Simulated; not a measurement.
# C₃H₈Si: one molecule under many settings

Aim: run C₃H₈Si under a spread of inputs, and see what each costs and gives.

Computed with an electronic-structure code, Gaussian basis. Level: the settings change from run to run.

## Step 1: The relaxed structure

The structure was relaxed beforehand with PBE0-D4 in a triple-zeta def2 set.

SMILES `[SiH3]C1CC1`, 12 atoms, charge 0, spin multiplicity 1.

Atoms are counted from 1 here; the program's logs count them from 0.

Bond lengths: Si1–C2 1.853 Å, Si1–H5 1.489 Å, Si1–H6 1.489 Å, Si1–H7 1.490 Å, C2–C3 1.509 Å, C2–C4 1.509 Å, C2–H8 1.086 Å, C3–C4 1.490 Å, C3–H9 1.084 Å, C3–H10 1.083 Å, C4–H11 1.084 Å, C4–H12 1.083 Å. Angles: C2–Si1–H5 111.6°, C2–Si1–H6 111.6°, C2–Si1–H7 108.2°, H5–Si1–H6 108.1°, H5–Si1–H7 108.7°, H6–Si1–H7 108.7°, Si1–C2–C3 119.9°, Si1–C2–C4 119.9°, Si1–C2–H8 116.0°, C3–C2–C4 59.2°, C3–C2–H8 115.0°, C4–C2–H8 115.0°, C2–C3–C4 60.4°, C2–C3–H9 118.2°, C2–C3–H10 117.5°, C4–C3–H9 118.0°, C4–C3–H10 118.2°, H9–C3–H10 114.2° and more.

## Step 2: RPBE/pcseg-2

This run has density fitting with def2-universal-jkfit, D3(BJ) dispersion, the search for lower states set to light.

Input file in.yaml:

```yaml
crystal:
  periodic: [false, false, false]
  atoms:
    - {symbol: Si, position_ang: [-0.980197, 1.224272, -0.539739]}
    - {symbol: C, position_ang: [-0.371591, -0.243277, 0.413234]}
    - {symbol: C, position_ang: [1.086644, -0.344688, 0.786206]}
    - {symbol: C, position_ang: [0.528977, -1.252314, -0.255107]}
    - {symbol: H, position_ang: [-2.203110, 0.898362, -1.323709]}
    - {symbol: H, position_ang: [-1.298209, 2.366972, 0.359964]}
    - {symbol: H, position_ang: [0.093247, 1.644812, -1.483440]}
    - {symbol: H, position_ang: [-1.061866, -0.656391, 1.142951]}
    - {symbol: H, position_ang: [1.753608, 0.448168, 0.467101]}
    - {symbol: H, position_ang: [1.327810, -0.764902, 1.754791]}
    - {symbol: H, position_ang: [0.814297, -1.080503, -1.286785]}
    - {symbol: H, position_ang: [0.387389, -2.295611, -0.001368]}
basis:
  gaussian: {orbitals: pcseg-2, fitting: {mean_field: def2-universal-jkfit}}
hamiltonian: {xc: {name: RPBE}, dispersion: d3bj}
scf: {lower_state_search: light}
output: {forces: true}
```

Launch:

```console
$ dft run in.yaml --threads 2 --pin off --events-out ev --progress --plain --max-ram 4352MiB
```

Standard output (excerpt; [...] marks lines left out):

```text
Functional definition: RPBE
  name "RPBE"
  cite "Hammer, Hansen & Nørskov, Phys. Rev. B 59, 7413 (1999) doi:10.1103/PhysRevB.59.7413"
  cite "Perdew, Burke & Ernzerhof, Phys. Rev. Lett. 77, 3865 (1996) doi:10.1103/PhysRevLett.77.3865"
[...]
497 factors; integrals over basis functions are off by at most 1.2e0 eV
[...]
mean field -11119.32206948 eV, -408.6275491061 hartree, gradient 8.3e-5 eV, S^2 0.000000; 0 other end points of the search recorded, 0 dependent functions left out
[...]
reference -11119.32212841 eV, -408.6275512719 hartree; 20, 20 occupied and 216, 216 virtual orbitals, 497 factors
Total energy: -11120.57747072 eV, -408.6736842509 hartree
Atom 0 at    -0.980197     1.224272    -0.539739 Å, force     0.074178    -0.070503     0.021607 eV/Å
Atom 1 at    -0.371591    -0.243277     0.413234 Å, force    -0.381631     0.172748     0.053767 eV/Å
Atom 2 at     1.086644    -0.344688     0.786206 Å, force     0.322730     0.189791     0.234394 eV/Å
Atom 3 at     0.528977    -1.252314    -0.255107 Å, force     0.023057    -0.297878    -0.325330 eV/Å
Atom 4 at    -2.203110     0.898362    -1.323709 Å, force    -0.139112    -0.033370    -0.091444 eV/Å
Atom 5 at    -1.298209     2.366972     0.359964 Å, force    -0.036809     0.132716     0.099137 eV/Å
Atom 6 at     0.093247     1.644812    -1.483440 Å, force     0.111399     0.037537    -0.092445 eV/Å
Atom 7 at    -1.061866    -0.656391     1.142951 Å, force    -0.130862    -0.053816     0.117224 eV/Å
Atom 8 at     1.753608     0.448168     0.467101 Å, force     0.104121     0.153097    -0.065983 eV/Å
Atom 9 at     1.327810    -0.764902     1.754791 Å, force     0.044130    -0.078357     0.187537 eV/Å
Atom 10 at     0.814297    -1.080503    -1.286785 Å, force     0.039692     0.048024    -0.186366 eV/Å
Atom 11 at     0.387389    -2.295611    -0.001368 Å, force    -0.030893    -0.199989     0.047903 eV/Å
Dipole moment:     0.075915    -0.167321     0.105175 e Å
```

Run time: 2.5 s. Hardware: 2 threads of AMD EPYC 7B13, shared host.

Largest force 0.442 eV/Å, dipole 1.02 D.

## Step 3: PBE/def2-TZVP

Edit in.yaml of step 2 so:

```diff
@@ -16,5 +16,3 @@
 basis:
-  gaussian: {orbitals: pcseg-2, fitting: {mean_field: def2-universal-jkfit}}
-hamiltonian: {xc: {name: RPBE}, dispersion: d3bj}
-scf: {lower_state_search: light}
-output: {forces: true}
+  gaussian: {orbitals: def2-TZVP}
+hamiltonian: {xc: {name: PBE}}
```

Same command.

Standard output:

```text
Functional definition: PBE
  name "PBE"
  cite "Perdew, Burke & Ernzerhof, Phys. Rev. Lett. 77, 3865 (1996) doi:10.1103/PhysRevLett.77.3865"
  parent pbe
  parameter kappa = 0.804
  parameter beta = 0.06672455060314922
  exchange = pbe_x(kappa = kappa, mu = beta*pi^2/3)
  correlation = pbe_c(beta = beta)
1144 factors; their error is unknown
mean field evaluation 1: about -11097.8769 eV, gradient 7.2e1 eV
mean field evaluation 2: about -11060.4836 eV, gradient 1.4e2 eV
mean field evaluation 4: about -11110.7634 eV, gradient 4.6e0 eV
mean field evaluation 8: about -11110.8267 eV, gradient 1.5e-1 eV
mean field evaluation 16: about -11110.7887 eV, gradient 2.8e-4 eV
mean field -11110.78873742 eV, -408.3139549370 hartree, gradient 5.2e-5 eV, S^2 0.000000; 0 other end points of the search recorded, 0 dependent functions left out
reference -11110.78878232 eV, -408.3139565872 hartree; 20, 20 occupied and 158, 158 virtual orbitals, 1144 factors
Total energy: -11110.78878232 eV, -408.3139565872 hartree
```

Run time: 2 s. Hardware: 2 threads of AMD EPYC 7B13, shared host.

## Step 4: PBE/def2-mTZVP

This run has D4 dispersion, relativity set to scalar, high accuracy.

Edit in.yaml of step 3 so:

```diff
@@ -16,3 +16,5 @@
 basis:
-  gaussian: {orbitals: def2-TZVP}
-hamiltonian: {xc: {name: PBE}}
+  gaussian: {orbitals: def2-mTZVP}
+hamiltonian: {xc: {name: PBE}, dispersion: d4, pseudopotentials: {relativity: scalar}}
+accuracy: high
+output: {forces: true}
```

The command is unchanged.

Standard output (excerpt; [...] marks lines left out):

```text
Functional definition: PBE
  name "PBE"
  cite "Perdew, Burke & Ernzerhof, Phys. Rev. Lett. 77, 3865 (1996) doi:10.1103/PhysRevLett.77.3865"
  parent pbe
[...]
2260 factors; integrals over basis functions are off by at most 3.8e-9 eV
[...]
mean field -11126.12331798 eV, -408.8774903786 hartree, gradient 9.3e-8 eV, S^2 0.000000; 0 other end points of the search recorded, 0 dependent functions left out
[...]
reference -11126.12332224 eV, -408.8774905352 hartree; 20, 20 occupied and 83, 83 virtual orbitals, 2260 factors
Total energy: -11126.34952048 eV, -408.8858031671 hartree
Relativity: scalar
Atom 0 at    -0.980197     1.224272    -0.539739 Å, force    -0.062023     0.064056    -0.022676 eV/Å
Atom 1 at    -0.371591    -0.243277     0.413234 Å, force    -0.161516     0.074218     0.021757 eV/Å
Atom 2 at     1.086644    -0.344688     0.786206 Å, force     0.150238     0.071736     0.112826 eV/Å
Atom 3 at     0.528977    -1.252314    -0.255107 Å, force     0.016380    -0.146040    -0.137249 eV/Å
Atom 4 at    -2.203110     0.898362    -1.323709 Å, force    -0.152887    -0.022577    -0.106497 eV/Å
Atom 5 at    -1.298209     2.366972     0.359964 Å, force    -0.043745     0.154609     0.096814 eV/Å
Atom 6 at     0.093247     1.644812    -1.483440 Å, force     0.124553     0.057543    -0.116978 eV/Å
Atom 7 at    -1.061866    -0.656391     1.142951 Å, force    -0.178187    -0.097599     0.180717 eV/Å
Atom 8 at     1.753608     0.448168     0.467101 Å, force     0.184759     0.188392    -0.059203 eV/Å
Atom 9 at     1.327810    -0.764902     1.754791 Å, force     0.077963    -0.088876     0.248441 eV/Å
Atom 10 at     0.814297    -1.080503    -1.286785 Å, force     0.078081     0.014551    -0.258487 eV/Å
Atom 11 at     0.387389    -2.295611    -0.001368 Å, force    -0.033615    -0.270014     0.040536 eV/Å
Dipole moment:     0.072458    -0.163477     0.103681 e Å
```

Wall time 5.5 s (2 threads of AMD EPYC 7B13, shared host).

Largest force 0.275 eV/Å, dipole 0.99 D.

## Step 5: PBE0-DH/cc-pVDZ

Set apart from the defaults: charge +1, multiplicity 2, density fitting with cc-pVTZ-jkfit, a grid of angular degree 47.

Edit in.yaml of step 4 so:

```diff
@@ -16,5 +16,5 @@
 basis:
-  gaussian: {orbitals: def2-mTZVP}
-hamiltonian: {xc: {name: PBE}, dispersion: d4, pseudopotentials: {relativity: scalar}}
-accuracy: high
-output: {forces: true}
+  gaussian: {orbitals: cc-pVDZ, fitting: {mean_field: cc-pVTZ-jkfit}, final_grid: {core_spheres: 20, valence_spheres: 16, degree: 47}}
+total_charge: 1
+magnetization: {spin_polarized: true, initial_magnetization: 1}
+hamiltonian: {xc: {name: PBE0-DH}}
```

Launched as before.

Standard output (excerpt; [...] marks lines left out):

```text
Functional definition: PBE0-DH
  name "PBE0-DH"
  cite "Brémond & Adamo, J. Chem. Phys. 135, 024106 (2011) doi:10.1063/1.3604569"
  cite "Perdew, Burke & Ernzerhof, Phys. Rev. Lett. 77, 3865 (1996) doi:10.1103/PhysRevLett.77.3865"
[...]
598 factors; integrals over basis functions are off by at most 4.3e-2 eV
[...]
mean field -11097.58688825 eV, -407.8287959287 hartree, gradient 3.4e-6 eV, S^2 0.761493; 6 other end points of the search recorded, 0 dependent functions left out
8 core orbitals not correlated: weight in the atoms' cores, before any rotation towards them, 1.000 or more for the frozen orbitals, at most 0.000 for the correlated occupied ones
reference -11097.58690635 eV, -407.8287965938 hartree; 12, 11 occupied and 80, 81 virtual orbitals, 598 factors
second order -16.89762981 eV of doubles, -0.00000000 eV of singles
Total energy: -11099.69911008 eV, -407.9064186491 hartree
```

Wall time 22 s (2 threads of AMD EPYC 7B13, shared host).

⟨S²⟩ 0.761.

## Step 6: r2SCAN0/pcseg-2

This run has density fitting with def2-universal-jkfit, D4 dispersion.

Edit in.yaml of step 5 so:

```diff
@@ -16,5 +16,4 @@
 basis:
-  gaussian: {orbitals: cc-pVDZ, fitting: {mean_field: cc-pVTZ-jkfit}, final_grid: {core_spheres: 20, valence_spheres: 16, degree: 47}}
-total_charge: 1
-magnetization: {spin_polarized: true, initial_magnetization: 1}
-hamiltonian: {xc: {name: PBE0-DH}}
+  gaussian: {orbitals: pcseg-2, fitting: {mean_field: def2-universal-jkfit}}
+hamiltonian: {xc: {name: r2SCAN0}, dispersion: d4}
+output: {forces: true}
```

Same command.

Standard output (excerpt; [...] marks lines left out):

```text
Functional definition: r2SCAN0
  name "r2SCAN0"
  cite "Bursch, Neugebauer, Ehlert & Grimme, J. Chem. Phys. 156, 134105 (2022) doi:10.1063/5.0086040"
  cite "Furness, Kaplan, Ning, Perdew & Sun, J. Phys. Chem. Lett. 11, 8208 (2020) doi:10.1021/acs.jpclett.0c02405"
  cite "Furness, Kaplan, Ning, Perdew & Sun, J. Phys. Chem. Lett. 11, 9248 (2020) doi:10.1021/acs.jpclett.0c03077"
  parent r2scan
[...]
497 factors; integrals over basis functions are off by at most 1.2e0 eV
[...]
mean field -11116.57071771 eV, -408.5264387936 hartree, gradient 2.9e-5 eV, S^2 0.000000; 0 other end points of the search recorded, 0 dependent functions left out
[...]
reference -11116.57073221 eV, -408.5264393265 hartree; 20, 20 occupied and 216, 216 virtual orbitals, 497 factors
Total energy: -11116.63535091 eV, -408.5288140199 hartree
[...]
Atom 2 at     1.086644    -0.344688     0.786206 Å, force     0.056682     0.015476     0.033578 eV/Å
Atom 3 at     0.528977    -1.252314    -0.255107 Å, force     0.016218    -0.050322    -0.042181 eV/Å
Atom 4 at    -2.203110     0.898362    -1.323709 Å, force     0.113327     0.030893     0.074585 eV/Å
Atom 5 at    -1.298209     2.366972     0.359964 Å, force     0.028003    -0.107514    -0.083909 eV/Å
Atom 6 at     0.093247     1.644812    -1.483440 Å, force    -0.099819    -0.045184     0.093231 eV/Å
Atom 7 at    -1.061866    -0.656391     1.142951 Å, force     0.133972     0.058480    -0.122453 eV/Å
Atom 8 at     1.753608     0.448168     0.467101 Å, force    -0.129957    -0.148181     0.050386 eV/Å
Atom 9 at     1.327810    -0.764902     1.754791 Å, force    -0.054215     0.073025    -0.187285 eV/Å
Atom 10 at     0.814297    -1.080503    -1.286785 Å, force    -0.052224    -0.021947     0.195428 eV/Å
Atom 11 at     0.387389    -2.295611    -0.001368 Å, force     0.025387     0.203144    -0.038094 eV/Å
Dipole moment:     0.071488    -0.160898     0.101946 e Å
```

It took 5 s on 2 threads of AMD EPYC 7B13, shared host.

Largest force 0.208 eV/Å, dipole 0.98 D.

(Part 1 of 2 ends here.)
